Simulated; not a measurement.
**HCl on HfO2 (111)**

The task, for HfO2: cut and relax a (111) slab, then find where and how strongly HCl adsorbs.

Program: an electronic-structure code. Level of theory: DFT PBE, scalar-relativistic, plane waves, PAW. These are calculated values, not measurements.

1 further run of the same task is left out (set aside as unsound or not needed).

**1. The structure to begin with**

The structure is cubic, space group Fm-3m (No. 225). Conventional cell: a = 5.098 Å, b = 5.098 Å, c = 5.098 Å, α = 90.00°, β = 90.00°, γ = 90.00°. Hf (site symmetry m-3m) is surrounded by 8 O at 2.21 Å. O (site symmetry -43m) is surrounded by 4 Hf at 2.21 Å.

Coordinates:

```xyz
3
Lattice="0.0000 2.5488 2.5488 2.5488 0.0000 2.5488 2.5488 2.5488 0.0000" Properties=species:S:1:pos:R:3 pbc="T T T"
Hf    0.0000    0.0000    0.0000
O     1.2744    1.2744    1.2744
O     3.8232    3.8232    3.8232
```

It is the result of an earlier relaxation at this level (volume 11.04 Å³/atom; gap on the mesh: 3.75 eV).

**2. The slab**

Planes are indexed in the bulk's conventional cell (Fm-3m (No. 225)), a = 5.098 Å, b = 5.098 Å, c = 5.098 Å, α = 90.00°, β = 90.00°, γ = 90.00°.

A (111) slab, 7.4 Å thick as cut, with 17 Å of vacuum, in a 2×2 surface cell; its outer planes are O (top) and O (bottom).

The slab as cut. Its planes from the bottom up:

```
plane  atoms per cell  height over the lowest (Å)
    1              O4                        0.00
    2             Hf4                        0.74
    3              O4                        1.47
    4              O4                        2.94
    5             Hf4                        3.68
    6              O4                        4.41
    7              O4                        5.89
    8             Hf4                        6.62
    9              O4                        7.36
```

**3. Relaxing the clean slab**

Contents of input.yaml:

```yaml
crystal:
  lattice:
    - [7.2091113508, 0.0, 0.0]
    - [-3.6045556754, 6.2432735685, 0.0]
    - [0.0, 0.0, 24.3577684619]
  atoms:
    - { symbol: O, position: [0.5, 0.5, 0.348964644] }
    - { symbol: O, position: [0.5, 0.0, 0.348964644] }
    - { symbol: O, position: [0.0, 0.5, 0.348964644] }
    - { symbol: O, position: [0.0, 0.0, 0.348964644] }
    - { symbol: Hf, position: [0.3333333333, 0.1666666667, 0.3791717152] }
    - { symbol: Hf, position: [0.3333333333, 0.6666666667, 0.3791717152] }
    - { symbol: Hf, position: [0.8333333333, 0.1666666667, 0.3791717152] }
    - { symbol: Hf, position: [0.8333333333, 0.6666666667, 0.3791717152] }
    - { symbol: O, position: [0.6666666667, 0.3333333333, 0.4093787864] }
    - { symbol: O, position: [0.6666666667, 0.8333333333, 0.4093787864] }
    - { symbol: O, position: [0.1666666667, 0.3333333333, 0.4093787864] }
    - { symbol: O, position: [0.1666666667, 0.8333333333, 0.4093787864] }
    - { symbol: O, position: [0.8333333333, 0.6666666667, 0.4697929288] }
    - { symbol: O, position: [0.8333333333, 0.1666666667, 0.4697929288] }
    - { symbol: O, position: [0.3333333333, 0.6666666667, 0.4697929288] }
    - { symbol: O, position: [0.3333333333, 0.1666666667, 0.4697929288] }
    - { symbol: Hf, position: [0.6666666667, 0.3333333333, 0.5] }
    - { symbol: Hf, position: [0.6666666667, 0.8333333333, 0.5] }
    - { symbol: Hf, position: [0.1666666667, 0.3333333333, 0.5] }
    - { symbol: Hf, position: [0.1666666667, 0.8333333333, 0.5] }
    - { symbol: O, position: [0.0, 0.5, 0.5302070712] }
    - { symbol: O, position: [0.0, 0.0, 0.5302070712] }
    - { symbol: O, position: [0.5, 0.5, 0.5302070712] }
    - { symbol: O, position: [0.5, 0.0, 0.5302070712] }
    - { symbol: O, position: [0.1666666667, 0.8333333333, 0.5906212136] }
    - { symbol: O, position: [0.1666666667, 0.3333333333, 0.5906212136] }
    - { symbol: O, position: [0.6666666667, 0.8333333333, 0.5906212136] }
    - { symbol: O, position: [0.6666666667, 0.3333333333, 0.5906212136] }
    - { symbol: Hf, position: [0.0, 0.5, 0.6208282848] }
    - { symbol: Hf, position: [0.0, 0.0, 0.6208282848] }
    - { symbol: Hf, position: [0.5, 0.5, 0.6208282848] }
    - { symbol: Hf, position: [0.5, 0.0, 0.6208282848] }
    - { symbol: O, position: [0.3333333333, 0.6666666667, 0.651035356] }
    - { symbol: O, position: [0.3333333333, 0.1666666667, 0.651035356] }
    - { symbol: O, position: [0.8333333333, 0.6666666667, 0.651035356] }
    - { symbol: O, position: [0.8333333333, 0.1666666667, 0.651035356] }
basis:
  ecutwfc: 420
kpoints:
  mp_grid: { grid: [6, 6, 1] }
hamiltonian:
  xc: pbe
scf:
  occupations: { method: gaussian, width: 0.05 }
output:
  forces: true
  eigenvalues: true
  write_density: true
  write_potential: true
  elf: true
  volumetric_format: npy
relax:
  adjacent_minimum: "off"
  f_tol: 0.03
  max_steps: 70
  constraints: [{ sites: [0, 1, 2, 3, 4, 5, 6, 7, 8, 9, 10, 11, 12, 13, 14, 15] }]
efield:
  axis: 3
  dipole_correction: true
  ramp_width: 0.04
```

The run is started by

```sh
$ dft run input.yaml --threads 8 --pin off --max-ram 20480MiB --backend cpu --events-out ev --progress --plain --runs-dir out
```

The program printed:

```text
Warning: RAYON_NUM_THREADS=8 ignored (pool sized by the plan → 8); use --threads N
Engine: dft, aarch64-unknown-linux-gnu
Pseudopotentials: kind: paw
Pseudopotential: O, paw, valence charge 6, recommended cutoff 420 eV (normal), O.paw
Pseudopotential: Hf, paw, valence charge 26, recommended cutoff 420 eV (normal), Hf.paw
Functional definition: PBE
  parameter kappa = 0.804
  parameter beta = 0.06672455060314922
  exchange = pbe_x(kappa = kappa, mu = beta*pi^2/3)
  correlation = pbe_c(beta = beta)
Crystal: 36 atoms, lattice volume = 1096.306 Å³
Basis set: ecut = 420 eV, 21357 PW (Γ), exchange–correlation on 100×100×360 points (8 copies of the dense FFT grid, shifted against one another)
Bands: 274, of which v1, the nominal top of the filled ones, is band 228 counted from 1 (227 counted from 0)
Symmetry: 24 space group operations
k-points: 7 of 36 (time reversal used)
Non-local potential: O, projectors of the file, l = 0: 2, l = 1: 2, l = 2: 1
Non-local potential: Hf, projectors of the file, l = 0: 3, l = 1: 2, l = 2: 2, l = 3: 3
PAW form: soft (Blöchl's): semilocal exchange-correlation on the pseudo side does not see the compensation charge
PAW one-centre angular grid: O, 110 points (default); XC on 64 Gauss nodes
PAW one-centre angular grid: Hf, 590 points (default); XC on 64 Gauss nodes
Initial density: superposition of atomic densities (neutral atoms: chi_scale 0, normalization atom), corrected by the library's trained network
Initial wavefunctions: pseudopotential atomic-orbital guess
Functional: x = pbe(κ = 0.804, μ = 0.2195149727645171), c = pbe(β = 0.06672455060314922)
SCF iter   1: F=—  HF=-202331.707441 eV  |F-HF|=—  |Δ(HF+E_count)|=         —  Δρ=2.68e-3  dr2=8.07e-2  ethr=1.77e-3  p=-0.000 e·Å  D=-9.06e-14 V/Å  ΔV_dip=0.00 eV  dr2_dipole=1.94e-8  V_vac-E_F(+/−)=4.29/4.29 eV  ⟨swp⟩=7.0  Hψ=7558  notcnv=0  defer=33
efield: sawtooth ramp at fractional position 0.9800 (placed from the atoms, in the widest stretch of the axis that holds none; the zero of the levels goes with the place), width 0.0400; the density the first Hamiltonian is built on has a dipole p = -0.000 e·Å; the dipole correction subtracts the counter field D = -9.06e-14 V/Å, which shifts the + side's vacuum level by +0.00 eV against the − side's; the planar-averaged density in the ramp window peaks in size at 1.2e-5 e/Å³
preconditioner: auto → Resta (q_TF=auto, 2.357 Å⁻¹)  ε∞=2.8  [insulator: Δε(μ)=4.212 eV  Ē_g=17.483 eV  σ=0.050 eV  W_gap=1.00  n_scr=252 (ndim 8)  ℏωp=23.3 eV  f_vac=0.606  D(μ)=0.00/eV (n_scr^D=0)  ε∞_Penn≈2.8  vacuum switching on, ρ_ref=2.2e-2 e/Å³]
SCF iter   2: F=—  HF=-202331.737693 eV  |F-HF|=—  |Δ(HF+E_count)|=   3.03e-2  Δρ=1.65e-3  dr2=1.84e-2  ethr=1.77e-5  p=-0.000 e·Å  D=-1.40e-5 V/Å  ΔV_dip=0.00 eV  dr2_dipole=1.36e-8  V_vac-E_F(+/−)=4.32/4.32 eV  ⟨swp⟩=3.0  Hψ=4168  notcnv=0  defer=214
SCF iter   3: F=—  HF=-202331.736027 eV  |F-HF|=—  |Δ(HF+E_count)|=   1.67e-3  Δρ=6.12e-4  dr2=3.04e-3  ethr=4.04e-6  p=-0.000 e·Å  D=-4.65e-6 V/Å  ΔV_dip=0.00 eV  dr2_dipole=1.42e-9  V_vac-E_F(+/−)=4.33/4.33 eV  ⟨swp⟩=2.0  Hψ=2866  notcnv=0  defer=214
SCF iter   4: F=—  HF=-202331.737957 eV  |F-HF|=—  |Δ(HF+E_count)|=   1.93e-3  Δρ=2.64e-4  dr2=5.90e-4  ethr=6.67e-7  p=0.000 e·Å  D=5.76e-6 V/Å  ΔV_dip=-0.00 eV  dr2_dipole=2.04e-9  V_vac-E_F(+/−)=4.34/4.34 eV  ⟨swp⟩=2.0  Hψ=3022  notcnv=0  defer=214
SCF iter   5: F=—  HF=-202331.738107 eV  |F-HF|=—  |Δ(HF+E_count)|=   1.50e-4  Δρ=9.05e-5  dr2=8.42e-5  ethr=1.29e-7  p=0.000 e·Å  D=2.05e-6 V/Å  ΔV_dip=-0.00 eV  dr2_dipole=1.56e-10  V_vac-E_F(+/−)=4.33/4.33 eV  ⟨swp⟩=2.6  Hψ=3039  notcnv=0  defer=214
SCF iter   6: F=-202331.738136 eV  HF=-202331.738125 eV  |F-HF|=1.10e-5  |Δ(HF+E_count)|=   1.79e-5  Δρ=3.22e-5  dr2=1.02e-5  ethr=4.93e-9  p=-0.000 e·Å  D=-1.06e-8 V/Å  ΔV_dip=0.00 eV  dr2_dipole=5.85e-12  V_vac-E_F(+/−)=4.33/4.33 eV  ⟨swp⟩=22.7  Hψ=23786  notcnv=0
SCF 1 converged in 6 iterations: F = -202331.738136 eV  dr2 = 1.02e-5
relax step   1: F+E_penalty+E_count = -202331.73813555 eV  Δ(F+E_penalty+E_count) = +0.000e0 eV  max|allowed force component| = 9.105e-1 eV/Å  Δτ_max = 0.0000 Å  (6 SCF iters, dr2 threshold 2.25e-5 eV, accepted)
[... 13 lines left out ...]
relax step   2: F+E_penalty+E_count = -202331.83107897 eV  Δ(F+E_penalty+E_count) = -9.294e-2 eV  max|allowed force component| = 4.467e-1 eV/Å  Δτ_max = 0.0510 Å  (7 SCF iters, dr2 threshold 5.18e-5 eV, accepted)
[... 29 lines left out ...]
relax step   5: F+E_penalty+E_count = -202331.87891899 eV  Δ(F+E_penalty+E_count) = -1.639e-4 eV  max|allowed force component| = 3.979e-4 eV/Å  Δτ_max = 0.0014 Å  (5 SCF iters, accepted)
WARN: The output density's exchange-correlation potential varies sharply where the density is thin. Do not read a vacuum level from v_tot or v_xc, or from such a field of the output density. On a cell that repeats whose density bears no net charge and no dipole along the vacuum's axis use v_es (v_loc + v_h of the components); under efield.dipole_correction with no amplitude use v_es + v_field, which holds any external_charges[].barrier, or the levels of the report's work_function block, which leave it out; under a non-zero efield.amplitude the vacuum is tilted and has no level; on a cell that repeats and bears such a dipole with no correction it is tilted too, and efield.dipole_correction with no amplitude gives each side of its ramp a level where efield: is served; in a cell that repeats whose density bears a net charge (total_charge, or a fill off its count) it is curved and has none; of a slab under crystal.periodic whose density bears no net charge use v_es, which has a level on each side, short of where the two are joined; of another it falls or rises all the way out and has none; of a slab beside external_charges read slab_vacuum_level instead, which it has where they leave it neutral. The grid or the basis barely resolves most such structure, and the values can differ between equally converged runs; as a rule a tighter scf.convergence.dr2_threshold does not remove it. Where the density itself ripples (under the LDA too) a higher basis.ecutwfc lessens it. The files hold the spikes' plane waves up to the density's cutoff. Files: v_tot_of_output_density and the like, and their columns of v_z.tsv (output.write_potential); v_xc_of_output_density and the like, and their columns of v_comp_z.tsv (output.write_potential_components). Measured: with its Gaussian average of σ = 0.25 Å subtracted twice, the exchange-correlation potential is over 0.1 eV at 464 of the grid points where the equally averaged density (valence and model cores) is under 1e-3 e/Å³, and 0.235 eV at the most among them, at an averaged density of 3.6e-7 e/Å³. The input density's (outcome.potential() and, of a run that writes arrays, v_tot and v_xc) is over 0.1 eV, so measured, at 152 points of its own thin density, 0.201 eV at the most. See output.write_potential in the manual, Limitations
SCF converged after 5 iterations
Free energy (F): -202331.878919 eV
Harris-Foulkes:  -202331.878919 eV  (|F-HF|=2.91e-8)
Internal energy: -202331.878919 eV  (E = F + TS)
E sigma→0 (E₀):  -202331.878919 eV
Fermi energy:    3.494963 eV
Dipole field:    D = -0.021734 V/Å  (p = -0.131680 e·Å, saw-weighted, corrected)
Work function:   Φ+ = 4.7960 eV   Φ− = 4.2666 eV
Levels:          The Fermi level and band energies are counted from a zero that moves with the ramp; work functions are not
--- Per-component energies (eV) ---
  E_band       = -5927.838699
  E_kinetic    = 9208.506860
  E_local      = -791285.740305  (includes V_loc(G=0)·N_el)
  E_nonlocal   = -13773.655399
  E_hartree    = 389539.563173
  E_xc         = -5357.129741
  E_vxc        = -5435.902425  (∫ρ·V_xc dr)
  E_paw        = -86901.812559  (= ΣΔE_a)
  E_vpaw       = 16279.980769  (= ΣTr[D̂ρ^β])
  E_aug_tail   = 0.059507  (compensation charges beyond the density's cutoff)
  E_efield     = 0.001431  (sawtooth field / dipole correction)
  E_vefield    = -0.190172  (∫n·V_field dr)
  E_ewald      = 296238.328113
  E_smearing   = -0.000000  (= −TS)
  E_closure    = 0.000000  (closes the sum)
  Σ components = -202331.878919   (vs F -202331.878919, Δ=0.00e0)
--- Forces (eV/Å), atoms counted from 1 ---
  atom   1  O     -0.00000000     0.00000000    -0.58661438
  atom   2  O     -0.00000000     0.00000000    -0.58661438
  atom   3  O     -0.00000000     0.00000000    -0.58661438
  atom   4  O     -0.00000000     0.00000000    -0.58661438
  atom   5  Hf     0.00000000    -0.00000000     0.89266853
  atom   6  Hf     0.00000000    -0.00000000     0.89266853
  atom   7  Hf     0.00000000    -0.00000000     0.89266853
  atom   8  Hf     0.00000000    -0.00000000     0.89266853
  atom   9  O      0.00000000    -0.00000000     0.17847991
  atom  10  O      0.00000000    -0.00000000     0.17847991
  atom  11  O      0.00000000    -0.00000000     0.17847991
  atom  12  O      0.00000000    -0.00000000     0.17847991
  atom  13  O     -0.00000000     0.00000000    -0.48419456
  atom  14  O     -0.00000000     0.00000000    -0.48419456
  atom  15  O     -0.00000000     0.00000000    -0.48419456
  atom  16  O     -0.00000000     0.00000000    -0.48419456
  atom  17  Hf     0.00000000    -0.00000000    -0.00039790
  atom  18  Hf    -0.00000000    -0.00000000    -0.00039790
  atom  19  Hf    -0.00000000    -0.00000000    -0.00039790
  atom  20  Hf    -0.00000000    -0.00000000    -0.00039790
  atom  21  O      0.00000000    -0.00000000     0.00002810
  atom  22  O      0.00000000    -0.00000000     0.00002810
  atom  23  O      0.00000000    -0.00000000     0.00002810
  atom  24  O     -0.00000000    -0.00000000     0.00002810
  atom  25  O     -0.00000000     0.00000000     0.00016268
  atom  26  O     -0.00000000     0.00000000     0.00016268
  atom  27  O      0.00000000     0.00000000     0.00016268
  atom  28  O      0.00000000     0.00000000     0.00016268
  atom  29  Hf     0.00000000     0.00000000     0.00005236
  atom  30  Hf     0.00000000     0.00000000     0.00005236
  atom  31  Hf    -0.00000000     0.00000000     0.00005236
  atom  32  Hf     0.00000000     0.00000000     0.00005236
  atom  33  O      0.00000000    -0.00000000    -0.00021289
  atom  34  O      0.00000000    -0.00000000    -0.00021289
  atom  35  O     -0.00000000    -0.00000000    -0.00021289
  atom  36  O      0.00000000    -0.00000000    -0.00021289
  max |Σ_I F_I| component: 1.13e-4 eV/Å
--- Band table (eV; the first three rows and the last of 7) ---
[... 4 lines left out ...]
--- Relaxed structure (5 steps of the walk, 5 accepted, 0 SCFs on fresh bases) ---
  F+E_penalty+E_count = -202331.87891899 eV   max|allowed force component| = 3.979e-4 eV/Å
  atoms:
    - { symbol: O, position: [0.5, 0.5, 0.34896464400000005] }
    - { symbol: O, position: [0.5, 0.0, 0.34896464400000005] }
    - { symbol: O, position: [0.0, 0.5, 0.34896464400000005] }
    - { symbol: O, position: [0.0, 0.0, 0.34896464400000005] }
    - { symbol: Hf, position: [0.33333333333333337, 0.16666666666666666, 0.3791717152000001] }
    - { symbol: Hf, position: [0.33333333333333337, 0.6666666666666666, 0.3791717152000001] }
    - { symbol: Hf, position: [0.8333333333333334, 0.16666666666666666, 0.3791717152000001] }
    - { symbol: Hf, position: [0.8333333333333335, 0.6666666666666666, 0.3791717152000001] }
    - { symbol: O, position: [0.6666666666666667, 0.33333333333333337, 0.40937878640000014] }
    - { symbol: O, position: [0.6666666666666666, 0.8333333333333334, 0.40937878640000014] }
    - { symbol: O, position: [0.16666666666666666, 0.33333333333333337, 0.40937878640000014] }
    - { symbol: O, position: [0.16666666666666663, 0.8333333333333334, 0.40937878640000014] }
    - { symbol: O, position: [0.8333333333333335, 0.6666666666666666, 0.4697929288000001] }
    - { symbol: O, position: [0.8333333333333334, 0.16666666666666666, 0.4697929288000001] }
    - { symbol: O, position: [0.33333333333333337, 0.6666666666666666, 0.4697929288000001] }
    - { symbol: O, position: [0.33333333333333337, 0.16666666666666666, 0.4697929288000001] }
    - { symbol: Hf, position: [0.6666666666666667, 0.33333333333333337, 0.4995553852324306] }
    - { symbol: Hf, position: [0.6666666666666666, 0.8333333333333334, 0.4995553852324306] }
    - { symbol: Hf, position: [0.16666666666666666, 0.33333333333333337, 0.4995553852324306] }
    - { symbol: Hf, position: [0.16666666666666663, 0.8333333333333334, 0.4995553852324306] }
    - { symbol: O, position: [0.0, 0.5, 0.5301049446729204] }
    - { symbol: O, position: [-3.8309330088116177e-20, -1.3078300035715305e-34, 0.5301049446729204] }
    - { symbol: O, position: [0.5, 0.5, 0.5301049446729204] }
    - { symbol: O, position: [0.5, -4.338011068357657e-35, 0.5301049446729204] }
    - { symbol: O, position: [0.16666666666666663, 0.8333333333333334, 0.5882369326009547] }
    - { symbol: O, position: [0.16666666666666666, 0.33333333333333337, 0.5882369326009547] }
    - { symbol: O, position: [0.6666666666666666, 0.8333333333333334, 0.5882369326009547] }
    - { symbol: O, position: [0.6666666666666667, 0.33333333333333337, 0.5882369326009547] }
    - { symbol: Hf, position: [0.0, 0.5, 0.6183854642226062] }
    - { symbol: Hf, position: [-9.163419389795174e-19, -3.598942515970797e-34, 0.6183854642226062] }
    - { symbol: Hf, position: [0.5, 0.5, 0.6183854642226062] }
    - { symbol: Hf, position: [0.5, -5.861134954581012e-34, 0.6183854642226062] }
    - { symbol: O, position: [0.33333333333333337, 0.6666666666666666, 0.6508412438318097] }
    - { symbol: O, position: [0.33333333333333337, 0.16666666666666666, 0.6508412438318097] }
    - { symbol: O, position: [0.8333333333333335, 0.6666666666666666, 0.6508412438318097] }
    - { symbol: O, position: [0.8333333333333334, 0.16666666666666666, 0.6508412438318097] }
```

Run time: 7.2 min. Hardware: 8 threads of Arm Neoverse N1, shared host; peak memory 7.8 GiB.

Relaxation path:

```csv
step,energy from step 1 (eV/cell),largest force component (eV/Å)
1,0.0000,0.9105
2,-0.0929,0.4467
3,-0.1355,0.0949
4,-0.1406,0.0382
5,-0.1408,0.0004
```

Step 1 is the start.

A dipole layer in the vacuum cancels the field that periodic copies would set up if the slab's two faces differ.

Atoms 1, 2, 3, 4, 5, 6, 7, 8, 9, 10, 11, 12, 13, 14, 15, 16, counted from 1, stay fixed.

Read from this run: gap on the mesh 4.15 eV; ionisation potential 6.87 eV (top face), 6.34 eV (bottom face); electron affinity 2.72 eV (top face), 2.19 eV (bottom face); dipole along +c -0.132 e·Å per cell.

Plane-averaged electrostatic potential energy of an electron across the slab, counted from the valence-band top:

z (Å), V (eV) and a bar:
```
     2.71       6.34 #############################
     2.98       6.34 #############################
     3.52       6.34 #############################
     3.79       6.34 #############################
     4.33       6.34 #############################
     4.60       6.34 #############################
     5.14       6.34 #############################
     5.41       6.34 #############################
     5.68       6.34 #############################
     6.22       6.32 #############################
     6.50       6.30 #############################
     7.04       6.12 #############################
     7.31       5.84 ############################
     7.85       3.43 ########################
     8.12      -0.92 #################
     8.39      -5.80 ########
     8.93     -10.35 #
     9.20      -9.11 ###
     9.74     -10.17 #
    10.01      -7.10 ######
    10.56       1.62 #####################
    10.83       1.91 ######################
    11.10      -2.07 ###############
    11.64     -10.40 #
    11.91     -10.69 
    12.45     -10.58 
    12.72     -10.10 #
    13.26      -1.86 ###############
    13.53       1.89 #####################
    13.80       0.84 ####################
    14.34      -7.94 #####
    14.61     -10.32 #
    15.16      -8.83 ###
    15.43      -9.73 ##
    15.97      -4.69 ##########
    16.24      -0.05 ##################
    16.51       4.15 #########################
    17.05       6.42 #############################
    17.32       6.67 ##############################
    17.86       6.83 ##############################
    18.13       6.85 ##############################
    18.67       6.87 ##############################
    18.94       6.87 ##############################
    19.22       6.87 ##############################
    19.76       6.87 ##############################
    20.03       6.87 ##############################
    20.57       6.87 ##############################
    20.84       6.87 ##############################
    21.38       6.87 ##############################
    21.65       6.87 ##############################
```

Density in a lattice plane of the grid's cell (edges 7.21 and 24.36 Å, at 0.000 of the third edge), which holds O and Hf.

Values in e/Å³, 12 rows by 6 columns:
```
0.00 0.00 0.00 0.00 0.00 0.00
0.00 0.00 0.00 0.00 0.00 0.00
0.00 0.00 0.00 0.00 0.00 0.00
0.22 0.13 0.13 0.21 0.13 0.13
1.93 0.19 0.19 1.86 0.19 0.19
1.00 0.27 0.28 0.97 0.28 0.27
0.04 0.18 0.18 0.04 0.18 0.18
4.67 0.14 0.14 4.50 0.14 0.14
0.00 0.00 0.00 0.00 0.00 0.00
0.00 0.00 0.00 0.00 0.00 0.00
0.00 0.00 0.00 0.00 0.00 0.00
0.00 0.00 0.00 0.00 0.00 0.00
```
Columns run along the first of these edges and rows up along the second, over one cell in 6 and 12 even steps from the bottom left corner. Atoms in the plane (fractional): O at (0.50, 0.35), O at (0.00, 0.35), O at (1.00, 0.53), O at (0.50, 0.53), Hf at (1.00, 0.62), Hf at (0.50, 0.62).

ELF in the same plane.

Ten even steps from '0' (0.00) to '9' (0.85):
```
00000000
00000000
00000000
00000000
00000000
00200020
81518151
92329232
94049404
92119112
00100010
40203020
37073707
63036303
00000000
00000000
00000000
00000000
00000000
00000000
```
Columns run along the first of these edges and rows up along the second, over one cell in 8 and 20 even steps from the bottom left corner. Atoms in the plane (fractional): O at (0.50, 0.35), O at (0.00, 0.35), O at (1.00, 0.53), O at (0.50, 0.53), Hf at (1.00, 0.62), Hf at (0.50, 0.62).

Both are smooth fields of the valence electrons: close to the nuclei they are not physical.

Outside the cores ELF peaks at 0.84 in the shell around O, 0.6 Å from O.

(Continued in part 2 of 3.)
